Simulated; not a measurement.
# H2Br (doublet): one geometry, many settings at distance H1–H2 along a hydrogen transfer = 1.263 Å

What do other methods and options give for H2Br (doublet) at this geometry, and how long do they take?

Computed with an electronic-structure code, Gaussian basis. Level: the settings change from run to run.

8 further runs of the same task are left out: 8 that didn't finish.

## (1) What is computed

The geometry derives from fragments relaxed apart (PBE0/def2-TZVP) and kept rigid, so it is no stationary point. A hydrogen atom is moved between rigid fragments. No spin-orbit coupling is included. The filled d shell of Br may be among the frozen orbitals whatever the setting's name suggests; the logs give the count.

3 atoms, charge 0, spin multiplicity 2.

Atoms are counted from 1 here; the program's logs count them from 0.

Bond lengths: H2–Br3 1.616 Å.

## (2) HF/def2-TZVP

in.yaml reads:

```yaml
crystal:
  periodic: [false, false, false]
  atoms:
    - {symbol: H, position_ang: [0.000000, 0.000000, -1.380667]}
    - {symbol: H, position_ang: [0.000000, 0.000000, -0.117667]}
    - {symbol: Br, position_ang: [0.000000, 0.000000, 1.498333]}
basis:
  gaussian: {orbitals: def2-TZVP}
magnetization: {spin_polarized: true, initial_magnetization: 1}
hamiltonian: {xc: hf}
accuracy: high
output: {orbitals: {seedname: orbitals}}
```

Run with:

```
$ dft run in.yaml --threads 1 --pin off --events-out ev --progress --plain --max-ram 2393MiB
```

The program printed:

```text
Functional definition: HF
  name "HF"
  cite "Fock, Z. Phys. 61, 126 (1930) doi:10.1007/BF01340294"
  parent pbe
  exchange = exact_x
  correlation = 0
745 factors; integrals over basis functions are off by at most 4.8e-9 eV
mean field evaluation 1: about -70027.0094 eV, gradient 8.1e0 eV
mean field evaluation 2: about -70027.0130 eV, gradient 8.1e0 eV
mean field evaluation 4: about -70027.9230 eV, gradient 2.2e0 eV
mean field evaluation 8: about -70028.0120 eV, gradient 1.1e-3 eV
mean field -70028.01201717 eV, -2573.4819749396 hartree, gradient 4.5e-8 eV, S^2 0.797373; 0 other end points of the search recorded, 0 dependent functions left out
reference -70028.01201717 eV, -2573.4819749396 hartree; 19, 18 occupied and 41, 42 virtual orbitals, 745 factors
Total energy: -70028.01201717 eV, -2573.4819749396 hartree
```

Run time: 0.78 s. Hardware: 1 thread of Arm Neoverse V2, shared host.

From the report: ⟨S²⟩ of the determinant 0.797 (pure doublet: 0.75).

## (3) MRCISD+Q(7,4)/6-31G

in.yaml reads:

```yaml
crystal:
  periodic: [false, false, false]
  atoms:
    - {symbol: H, position_ang: [0.000000, 0.000000, -1.380667]}
    - {symbol: H, position_ang: [0.000000, 0.000000, -0.117667]}
    - {symbol: Br, position_ang: [0.000000, 0.000000, 1.498333]}
basis:
  gaussian: {orbitals: 6-31G}
magnetization: {spin_polarized: false, initial_magnetization: 1}
correlation: {method: fic_mrcisd_q, electrons: valence, active_space: {window: {electrons: 7, orbitals: 4}, states: [{multiplicity: 2, weights: [0.5, 1]}], root: 1}}
```

Same command.

The program printed (excerpt; [...] marks lines left out):

```text
Functional definition: HF
  name "HF"
  cite "Fock, Z. Phys. 61, 126 (1930) doi:10.1007/BF01340294"
  parent pbe
[...]
496 factors; integrals over basis functions are off by at most 7.0e-8 eV
[...]
mean field -70017.72240747 eV, -2573.1038387577 hartree, gradient 5.4e-6 eV, S^2 0.750000; 3 other end points of the search recorded, 0 dependent functions left out
reference -70017.72240747 eV, -2573.1038387577 hartree; 19, 18 occupied and 14, 15 virtual orbitals, 496 factors
state -70016.81392990 eV, -2573.0704528227 hartree
state -70015.48423861 eV, -2573.0215875692 hartree
contracted CI cycle   1: correlation 0.00000000 eV, 0.0000000000 hartree, residual 4.03e1 eV
contracted CI cycle   2: correlation -5.35475498 eV, -0.1967836160 hartree, residual 4.27e0 eV
contracted CI cycle   3: correlation -5.56488585 eV, -0.2045057828 hartree, residual 1.38e0 eV
contracted CI cycle   4: correlation -5.58103167 eV, -0.2050991310 hartree, residual 3.42e-1 eV
[...]
contracted CI cycle   1: correlation 0.00000000 eV, 0.0000000000 hartree, residual 4.02e1 eV
contracted CI cycle   2: correlation -4.77428706 eV, -0.1754518134 hartree, residual 4.39e0 eV
contracted CI cycle   3: correlation -4.96882918 eV, -0.1826011043 hartree, residual 1.62e0 eV
contracted CI cycle   4: correlation -4.99262146 eV, -0.1834754547 hartree, residual 4.58e-1 eV
contracted CI cycle   5: correlation -4.99463913 eV, -0.1835496024 hartree, residual 1.21e-1 eV
contracted CI cycle   6: correlation -4.99474488 eV, -0.1835534889 hartree, residual 2.45e-2 eV
contracted CI cycle   7: correlation -4.99474945 eV, -0.1835536567 hartree, residual 7.08e-3 eV
contracted CI cycle   8: correlation -4.99474980 eV, -0.1835536695 hartree, residual 1.51e-3 eV
state -70015.48423861 eV, -2573.0215875692 hartree; corrected -70020.71443614 eV, -2573.2137937834 hartree
WARN: 2 active orbitals are nearly empty or full. The corrections depend on them more than the energy does, and are more stable in an active space without them
Total energy: -70020.71443614 eV, -2573.2137937834 hartree
```

It took 1.5 s on 1 thread of Arm Neoverse V2, shared host.

From the report: 2 determinants; active occupations (of the averaged states) 2.00, 2.00, 1.67, 1.33. The report marks this result as in doubt.

## (4) CCSD(T) on UHF/cc-pVDZ

in.yaml reads:

```yaml
crystal:
  periodic: [false, false, false]
  atoms:
    - {symbol: H, position_ang: [0.000000, 0.000000, -1.380667]}
    - {symbol: H, position_ang: [0.000000, 0.000000, -0.117667]}
    - {symbol: Br, position_ang: [0.000000, 0.000000, 1.498333]}
basis:
  gaussian: {orbitals: cc-pVDZ}
magnetization: {spin_polarized: true, initial_magnetization: 1}
correlation: {method: ccsd_t, electrons: outside_noble_gas}
accuracy: high
scf: {lower_state_search: full}
output: {forces: true}
```

Launched as before.

The program printed (excerpt; [...] marks lines left out):

```text
Functional definition: HF
  name "HF"
  cite "Fock, Z. Phys. 61, 126 (1930) doi:10.1007/BF01340294"
  parent pbe
[...]
643 factors; integrals over basis functions are off by at most 4.6e-9 eV
[...]
mean field -70027.17105198 eV, -2573.4510700388 hartree, gradient 6.5e-8 eV, S^2 0.795480; 3 other end points of the search recorded, 0 dependent functions left out
determinant -70027.17105198 eV, -2573.4510700388 hartree, with singles and doubles -70031.21699203 eV, -2573.5997555933 hartree
determinant -70024.89137043 eV, -2573.3672932873 hartree, with singles and doubles -70029.10899652 eV, -2573.5222881873 hartree
14 core orbitals not correlated: weight in the atoms' cores, before any rotation towards them, 1.000 or more for the frozen orbitals, at most 0.000 for the correlated occupied ones
reference -70027.17105198 eV, -2573.4510700388 hartree; 5, 4 occupied and 18, 19 virtual orbitals, 643 factors
second order -3.51703537 eV of doubles, -0.00000000 eV of singles
cycle   1  -4.04634070 eV  change   -4.0e-4 eV  update   1.1e-3
[...]
cycle  18  -4.04728602 eV  change   7.2e-10 eV  update  3.9e-10
perturbative correction -0.06832634 eV, -0.0025109467 hartree
[...]
Total energy: -70031.28666434 eV, -2573.6023160034 hartree
Atom 0 at     0.000000     0.000000    -1.380667 Å, force     0.000000    -0.000000     0.650895 eV/Å
Atom 1 at     0.000000     0.000000    -0.117667 Å, force    -0.000000     0.000000     0.940164 eV/Å
Atom 2 at     0.000000     0.000000     1.498333 Å, force    -0.000000     0.000000    -1.591058 eV/Å
Dipole moment:    -0.000000     0.000000    -0.278413 e Å
```

Wall time 3.3 s (1 thread of Arm Neoverse V2, shared host).

From the report: ⟨S²⟩ of the determinant 0.795 (pure doublet: 0.75); correlation -4.1156 eV; T1 0.016; largest double amplitude 0.09.

## (5) CCSDT/cc-pVDZ

in.yaml, as its differences from that of step 4:

```diff
@@ -9,5 +9,4 @@
 magnetization: {spin_polarized: true, initial_magnetization: 1}
-correlation: {method: ccsd_t, electrons: outside_noble_gas}
-accuracy: high
-scf: {lower_state_search: full}
-output: {forces: true}
+hamiltonian: {xc: {name: PBE}}
+correlation: {method: ccsdt, electrons: outside_noble_gas}
+scf: {lower_state_search: off}
```

Launched as before.

The program printed (excerpt; [...] marks lines left out):

```text
Functional definition: PBE
  name "PBE"
  cite "Perdew, Burke & Ernzerhof, Phys. Rev. Lett. 77, 3865 (1996) doi:10.1103/PhysRevLett.77.3865"
  parent pbe
[...]
652 factors; integrals over basis functions are off by at most 1.9e-7 eV
[...]
mean field -70064.92381362 eV, -2574.8384584394 hartree, gradient 1.7e-6 eV, S^2 0.755758; 0 other end points of the search recorded, 0 dependent functions left out
14 core orbitals not correlated: weight in the atoms' cores, before any rotation towards them, 1.000 or more for the frozen orbitals, at most 0.000 for the correlated occupied ones
reference -70026.75088887 eV, -2573.4356293295 hartree; 5, 4 occupied and 18, 19 virtual orbitals, 652 factors
second order -3.72139623 eV of doubles, -0.16493699 eV of singles
cycle   1  -4.18236023 eV  change   -3.0e-1 eV  update   4.5e-2
[...]
cycle  14  -4.38123700 eV  change   -5.2e-8 eV  update   3.7e-7
Total energy: -70031.13212587 eV, -2573.5966368194 hartree
Checks for a lower state left out: stability, starts, cluster_reference, orbital_swaps, neighbouring_geometries, increment
```

It took 1.9 s on 1 thread of Arm Neoverse V2, shared host.

From the report: ⟨S²⟩ of the determinant 0.756 (pure doublet: 0.75); correlation -4.3812 eV; T1 0.015; largest double amplitude 0.10. The orbitals are Kohn-Sham ones, so correlation energy and T1 don't compare with those on Hartree-Fock orbitals.

## (6) CCSDT on ROHF/cc-pVDZ

in.yaml, as its differences from that of step 5:

```diff
@@ -8,5 +8,3 @@
   gaussian: {orbitals: cc-pVDZ}
-magnetization: {spin_polarized: true, initial_magnetization: 1}
-hamiltonian: {xc: {name: PBE}}
+magnetization: {spin_polarized: false, initial_magnetization: 1}
 correlation: {method: ccsdt, electrons: outside_noble_gas}
-scf: {lower_state_search: off}
```

Same command.

The program printed (excerpt; [...] marks lines left out):

```text
Functional definition: HF
  name "HF"
  cite "Fock, Z. Phys. 61, 126 (1930) doi:10.1007/BF01340294"
  parent pbe
[...]
652 factors; integrals over basis functions are off by at most 1.9e-7 eV
[...]
mean field -70027.01364405 eV, -2573.4452854040 hartree, gradient 1.2e-6 eV, S^2 0.750000; 3 other end points of the search recorded, 0 dependent functions left out
determinant -70027.01364405 eV, -2573.4452854040 hartree, with singles and doubles -70031.21181438 eV, -2573.5995653182 hartree
determinant -70024.78532939 eV, -2573.3633963509 hartree, with singles and doubles -70029.10495435 eV, -2573.5221396403 hartree
14 core orbitals not correlated: weight in the atoms' cores, before any rotation towards them, 1.000 or more for the frozen orbitals, at most 0.000 for the correlated occupied ones
reference -70027.01364405 eV, -2573.4452854040 hartree; 5, 4 occupied and 18, 19 virtual orbitals, 652 factors
second order -3.62251482 eV of doubles, -0.04982541 eV of singles
cycle   1  -4.02464101 eV  change   -3.5e-1 eV  update   5.3e-2
[...]
cycle  14  -4.28280777 eV  change   -7.9e-8 eV  update   4.5e-7
Total energy: -70031.29645181 eV, -2573.6026756865 hartree
```

Run time: 2.3 s. Hardware: 1 thread of Arm Neoverse V2, shared host.

From the report: correlation -4.2828 eV; T1 0.032; largest double amplitude 0.11.

## (7) CISD/6-31G

in.yaml, as its differences from that of step 6:

```diff
@@ -7,4 +7,6 @@
 basis:
-  gaussian: {orbitals: cc-pVDZ}
+  gaussian: {orbitals: 6-31G}
 magnetization: {spin_polarized: false, initial_magnetization: 1}
-correlation: {method: ccsdt, electrons: outside_noble_gas}
+correlation: {active_space: {ras: {orbitals: [4, 1, 14], electrons: 9, max_holes: 2, max_particles: 2}, fixed_orbitals: true}}
+accuracy: high
+output: {forces: true}
```

The command is unchanged.

The program printed (excerpt; [...] marks lines left out):

```text
Functional definition: HF
  name "HF"
  cite "Fock, Z. Phys. 61, 126 (1930) doi:10.1007/BF01340294"
  parent pbe
[...]
485 factors; integrals over basis functions are off by at most 4.4e-9 eV
[...]
mean field -70017.72240748 eV, -2573.1038387582 hartree, gradient 1.3e-8 eV, S^2 0.750000; 3 other end points of the search recorded, 0 dependent functions left out
reference -70017.72240748 eV, -2573.1038387582 hartree; 19, 18 occupied and 14, 15 virtual orbitals, 485 factors
state -70019.51777279 eV, -2573.1698172163 hartree
[...]
Total energy: -70019.51777279 eV, -2573.1698172163 hartree
Atom 0 at     0.000000     0.000000    -1.380667 Å, force    -0.000000     0.000000     0.492841 eV/Å
Atom 1 at     0.000000     0.000000    -0.117667 Å, force    -0.000000     0.000000     0.344701 eV/Å
Atom 2 at     0.000000     0.000000     1.498333 Å, force     0.000000    -0.000000    -0.837542 eV/Å
Dipole moment:     0.000000    -0.000000    -0.296366 e Å
```

Run time: 1.4 s. Hardware: 1 thread of Arm Neoverse V2, shared host.

From the report: 2,408 determinants.

## (8) CASCI(7,6)/6-31G*

in.yaml reads:

```yaml
crystal:
  periodic: [false, false, false]
  atoms:
    - {symbol: H, position_ang: [0.000000, 0.000000, -1.380667]}
    - {symbol: H, position_ang: [0.000000, 0.000000, -0.117667]}
    - {symbol: Br, position_ang: [0.000000, 0.000000, 1.498333]}
basis:
  gaussian: {orbitals: "6-31G*", fitting: {mean_field: def2-universal-jkfit}, point_charges: [{charge: 1.00, position_ang: [3.799, -0.444, 0.149]}]}
magnetization: {spin_polarized: false, initial_magnetization: 1}
correlation: {active_space: {window: {electrons: 7, orbitals: 6}, fixed_orbitals: true}}
```

Same command.

The program printed:

```text
Functional definition: HF
  name "HF"
  cite "Fock, Z. Phys. 61, 126 (1930) doi:10.1007/BF01340294"
  parent pbe
  exchange = exact_x
  correlation = 0
302 factors; integrals over basis functions are off by at most 1.3e-1 eV
mean field evaluation 1: about -70018.4334 eV, gradient 9.6e0 eV
mean field evaluation 2: about -70019.0261 eV, gradient 5.3e0 eV
mean field evaluation 4: about -70019.2456 eV, gradient 9.6e-1 eV
mean field evaluation 8: about -70016.4104 eV, gradient 8.2e0 eV
mean field evaluation 16: about -70019.2570 eV, gradient 6.1e-1 eV
mean field -70019.26726909 eV, -2573.1606113749 hartree, gradient 1.3e-6 eV, S^2 0.750000; 3 other end points of the search recorded, 0 dependent functions left out
reference -70019.26726909 eV, -2573.1606113749 hartree; 19, 18 occupied and 20, 21 virtual orbitals, 302 factors
state -70019.69937693 eV, -2573.1764910453 hartree
Total energy: -70019.69937693 eV, -2573.1764910453 hartree
```

Run time: 0.42 s. Hardware: 1 thread of Arm Neoverse V2, shared host.

From the report: 300 determinants; active occupations 2.00, 2.00, 1.97, 1.00, 0.03, 0.00.

## (9) CCSD(T) on ROHF/6-31G

in.yaml reads:

```yaml
crystal:
  periodic: [false, false, false]
  atoms:
    - {symbol: H, position_ang: [0.000000, 0.000000, -1.380667]}
    - {symbol: H, position_ang: [0.000000, 0.000000, -0.117667]}
    - {symbol: Br, position_ang: [0.000000, 0.000000, 1.498333]}
basis:
  gaussian: {orbitals: 6-31G}
magnetization: {spin_polarized: false, initial_magnetization: 1}
correlation: {method: ccsd_t, electrons: valence}
accuracy: high
```

The command is unchanged.

The program printed (excerpt; [...] marks lines left out):

```text
Functional definition: HF
  name "HF"
  cite "Fock, Z. Phys. 61, 126 (1930) doi:10.1007/BF01340294"
  parent pbe
[...]
485 factors; integrals over basis functions are off by at most 4.4e-9 eV
[...]
mean field -70017.72240748 eV, -2573.1038387582 hartree, gradient 1.3e-8 eV, S^2 0.750000; 3 other end points of the search recorded, 0 dependent functions left out
determinant -70017.72240748 eV, -2573.1038387582 hartree, with singles and doubles -70022.97925465 eV, -2573.2970243282 hartree
determinant -70015.53630131 eV, -2573.0235008379 hartree, with singles and doubles -70020.73390916 eV, -2573.2145094036 hartree
9 core orbitals not correlated: weight in the atoms' cores, before any rotation towards them, 1.000 or more for the frozen orbitals, at most 0.000 for the correlated occupied ones
reference -70017.72240748 eV, -2573.1038387582 hartree; 10, 9 occupied and 14, 15 virtual orbitals, 485 factors
second order -5.03650299 eV of doubles, -0.05335574 eV of singles
cycle   1  -5.25533492 eV  change    1.5e-3 eV  update   5.5e-4
[...]
cycle  15  -5.25578121 eV  change   -2.2e-9 eV  update   1.5e-9
perturbative correction -0.03852389 eV, -0.0014157270 hartree
Total energy: -70023.01671259 eV, -2573.2984008822 hartree
```

Run time: 1.6 s. Hardware: 1 thread of Arm Neoverse V2, shared host.

From the report: correlation -5.2943 eV; T1 0.021; largest double amplitude 0.12.

## (10) The runs in one table

Where basis and cores are those of an earlier FCI/6-31G run (-70019.5907 eV), and the state is the same kind, the miss against it is given. † marks a result that the program doubts.

```tsv
level	correlated	functions	energy (eV)	from FCI (meV)	time
HF/def2-TZVP		60	-70028.0120		0.78 s
MRCISD+Q(7,4)/6-31G (excited root 1 of an average) †	valence	33	-70020.7144		1.5 s
CCSD(T) on UHF/cc-pVDZ	outside noble gas	37	-70031.2867		3.3 s
CCSDT/cc-pVDZ (on PBE orbitals)	outside noble gas	37	-70031.1321		1.9 s
CCSDT on ROHF/cc-pVDZ	outside noble gas	37	-70031.2965		2.3 s
CISD/6-31G	outside noble gas	33	-70019.5178	72.9	1.4 s
CASCI(7,6)/6-31G* (beside a point charge)		39	-70019.6994		0.42 s
CCSD(T) on ROHF/6-31G	valence	33	-70023.0167		1.6 s
```

## (11) Summary of results

| quantity | value |
| --- | --- |
| runs | 8 |
| quickest | CASCI(7,6)/6-31G* (beside a point charge), 0.42 s |
| slowest | CCSD(T) on UHF/cc-pVDZ, 3.3 s |

**Reading.** Total energies in different bases, with other cores or another treatment of relativity can't be set against each other. CCSD(T) on UHF/cc-pVDZ took 8 times as long as CASCI(7,6)/6-31G* (beside a point charge); the jobs differ in more than the method.
